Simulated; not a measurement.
# HfSiO4 (I4_1/amd): P in place of Hf, part 2 of 3

What happens around P in place of Hf in HfSiO4 (I4_1/amd)? The defect sits in a supercell of 36 host atoms, whose cell is held, in several charge states.

DFT PBE, scalar-relativistic, plane waves, PAW. The steps go on from the part before.

## (8) Charge +1, atoms relaxed

Input file input.yaml:

```yaml
crystal:
  lattice:
    - [-6.6449050358, 0.0, 0.0]
    - [0.0, 6.6449050358, 0.0]
    - [3.3224525179, -3.3224525179, -9.0224221558]
  atoms:
    - { symbol: P, position: [0.0, 0.0, 0.0] }
    - { symbol: Hf, position: [0.3331490335, 0.3331490335, 0.666298067] }
    - { symbol: Hf, position: [0.6668509665, 0.6668509665, 0.333701933] }
    - { symbol: Hf, position: [0.25, 0.75, 0.5] }
    - { symbol: Hf, position: [0.5829841858, 0.0829841858, 0.1659683716] }
    - { symbol: Hf, position: [0.9170158142, 0.4170158142, 0.8340316284] }
    - { symbol: Si, position: [0.75, 0.25, 0.5] }
    - { symbol: Si, position: [0.0837849158, 0.5837849158, 0.1675698317] }
    - { symbol: Si, position: [0.4162150842, 0.9162150842, 0.8324301683] }
    - { symbol: Si, position: [0.8351261468, 0.8351261468, 0.6702522936] }
    - { symbol: Si, position: [0.1648738532, 0.1648738532, 0.3297477064] }
    - { symbol: Si, position: [0.5, 0.5, 1.0] }
    - { symbol: O, position: [0.8959300895, 0.7123130078, 0.7918601789] }
    - { symbol: O, position: [0.225922476, 0.0420055932, 0.451844952] }
    - { symbol: O, position: [0.5606423728, 0.3770880899, 0.1212847455] }
    - { symbol: O, position: [0.6260684276, 0.3102797664, 0.6205595328] }
    - { symbol: O, position: [0.9595906746, 0.6438797649, 0.2877595298] }
    - { symbol: O, position: [0.2936644329, 0.9783911109, 0.9567822218] }
    - { symbol: O, position: [0.9944911052, 0.3102797664, 0.6205595328] }
    - { symbol: O, position: [0.3281688553, 0.6438797649, 0.2877595298] }
    - { symbol: O, position: [0.6631177888, 0.9783911109, 0.9567822218] }
    - { symbol: O, position: [0.225922476, 0.4098393588, 0.451844952] }
    - { symbol: O, position: [0.5606423728, 0.7441966556, 0.1212847455] }
    - { symbol: O, position: [0.8959300895, 0.0795471711, 0.7918601789] }
    - { symbol: O, position: [0.9579944068, 0.774077524, 0.548155048] }
    - { symbol: O, position: [0.2876869922, 0.1040699105, 0.2081398211] }
    - { symbol: O, position: [0.6229119101, 0.4393576272, 0.8787152545] }
    - { symbol: O, position: [0.6897202336, 0.3739315724, 0.3794404672] }
    - { symbol: O, position: [0.0216088891, 0.7063355671, 0.0432177782] }
    - { symbol: O, position: [0.3561202351, 0.0404093254, 0.7122404702] }
    - { symbol: O, position: [0.6897202336, 0.0055088948, 0.3794404672] }
    - { symbol: O, position: [0.0216088891, 0.3368822112, 0.0432177782] }
    - { symbol: O, position: [0.3561202351, 0.6718311447, 0.7122404702] }
    - { symbol: O, position: [0.9204528289, 0.1040699105, 0.2081398211] }
    - { symbol: O, position: [0.2558033444, 0.4393576272, 0.8787152545] }
    - { symbol: O, position: [0.5901606412, 0.774077524, 0.548155048] }
  host:
    lattice:
      - [-3.3224525179, 3.3224525179, 3.0074740519]
      - [3.3224525179, -3.3224525179, 3.0074740519]
      - [3.3224525179, 3.3224525179, -3.0074740519]
    atoms:
      - { symbol: Hf, position: [0.0, 0.0, 0.0] }
      - { symbol: Hf, position: [0.75, 0.25, 0.5] }
      - { symbol: Si, position: [0.25, 0.75, 0.5] }
      - { symbol: Si, position: [0.5, 0.5, 0.0] }
      - { symbol: O, position: [0.1347298441, 0.3189389216, 0.8157909225] }
      - { symbol: O, position: [0.0689389216, 0.7531479991, 0.6842090775] }
      - { symbol: O, position: [0.0689389216, 0.3847298441, 0.3157909225] }
      - { symbol: O, position: [0.5031479991, 0.3189389216, 0.1842090775] }
      - { symbol: O, position: [0.6810610784, 0.4968520009, 0.8157909225] }
      - { symbol: O, position: [0.6152701559, 0.9310610784, 0.6842090775] }
      - { symbol: O, position: [0.2468520009, 0.9310610784, 0.3157909225] }
      - { symbol: O, position: [0.6810610784, 0.8652701559, 0.1842090775] }
total_charge: 1
basis:
  ecutwfc: 420
  xc_grid: 2
kpoints:
  mp_grid: { grid: [2, 2, 2], shift: [0.0, 0.0, 0.0] }
hamiltonian:
  xc: pbe
scf:
  occupations: { method: gaussian, width: 0.02 }
output:
  forces: true
  stress: false
  eigenvalues: true
  charged_corrections:
    defect_position: [0.0, 0.0, 0.0]
    epsilon: [[12.6894, 0.0, 0.0], [0.0, 12.6894, 0.0], [0.0, 0.0, 12.4844]]
  write_density: true
  write_potential: true
  elf: true
  volumetric_format: npy
relax:
  adjacent_minimum: "off"
  f_tol: 0.03
  max_steps: 40
```

Run with:

```console
$ dft run input.yaml --threads 8 --pin off --max-ram 16384MiB --backend cpu --events-out ev --progress --plain --runs-dir out
```

What it wrote, cut to the lines that bear on the results:

```text
Warning: RAYON_NUM_THREADS=8 ignored (pool sized by the plan → 8); use --threads N
[...]
Pseudopotentials: kind: paw
Pseudopotential: P, paw, valence charge 5, recommended cutoff 420 eV (normal), P.paw
Pseudopotential: Hf, paw, valence charge 26, recommended cutoff 420 eV (normal), Hf.paw
Pseudopotential: Si, paw, valence charge 4, recommended cutoff 420 eV (normal), Si.paw
Pseudopotential: O, paw, valence charge 6, recommended cutoff 420 eV (normal), O.paw
[...]
Fermi energy:    8.815833 eV
[...]
--- Forces (eV/Å), atoms counted from 1 ---
  atom   1  P     -0.00000000     0.00000000     0.00000000
  atom   2  Hf     0.00000000     0.00000000    -0.00640884
  atom   3  Hf     0.00000000     0.00000000     0.00640884
  atom   4  Hf    -0.00000000     0.00000000     0.00000000
  atom   5  Hf    -0.00000000     0.00000000    -0.00951513
  atom   6  Hf    -0.00000000     0.00000000     0.00951513
  atom   7  Si    -0.00000000     0.00000000     0.00000000
  atom   8  Si    -0.00000000     0.00000000     0.00224745
[...]
```

[end of part 2 of 3]

Wall time of the runs, where recorded: PBE single point (36 atoms), 2.9 s; PBE cell relaxation (12 atoms), 11 s; PBE relaxation (2 runs, 36 atoms), 19 to 47 s each. They ran on 8 threads of Arm Neoverse V2. Each time covers all that its run computed. The machines were shared, so the times are rough. The program was a development build.
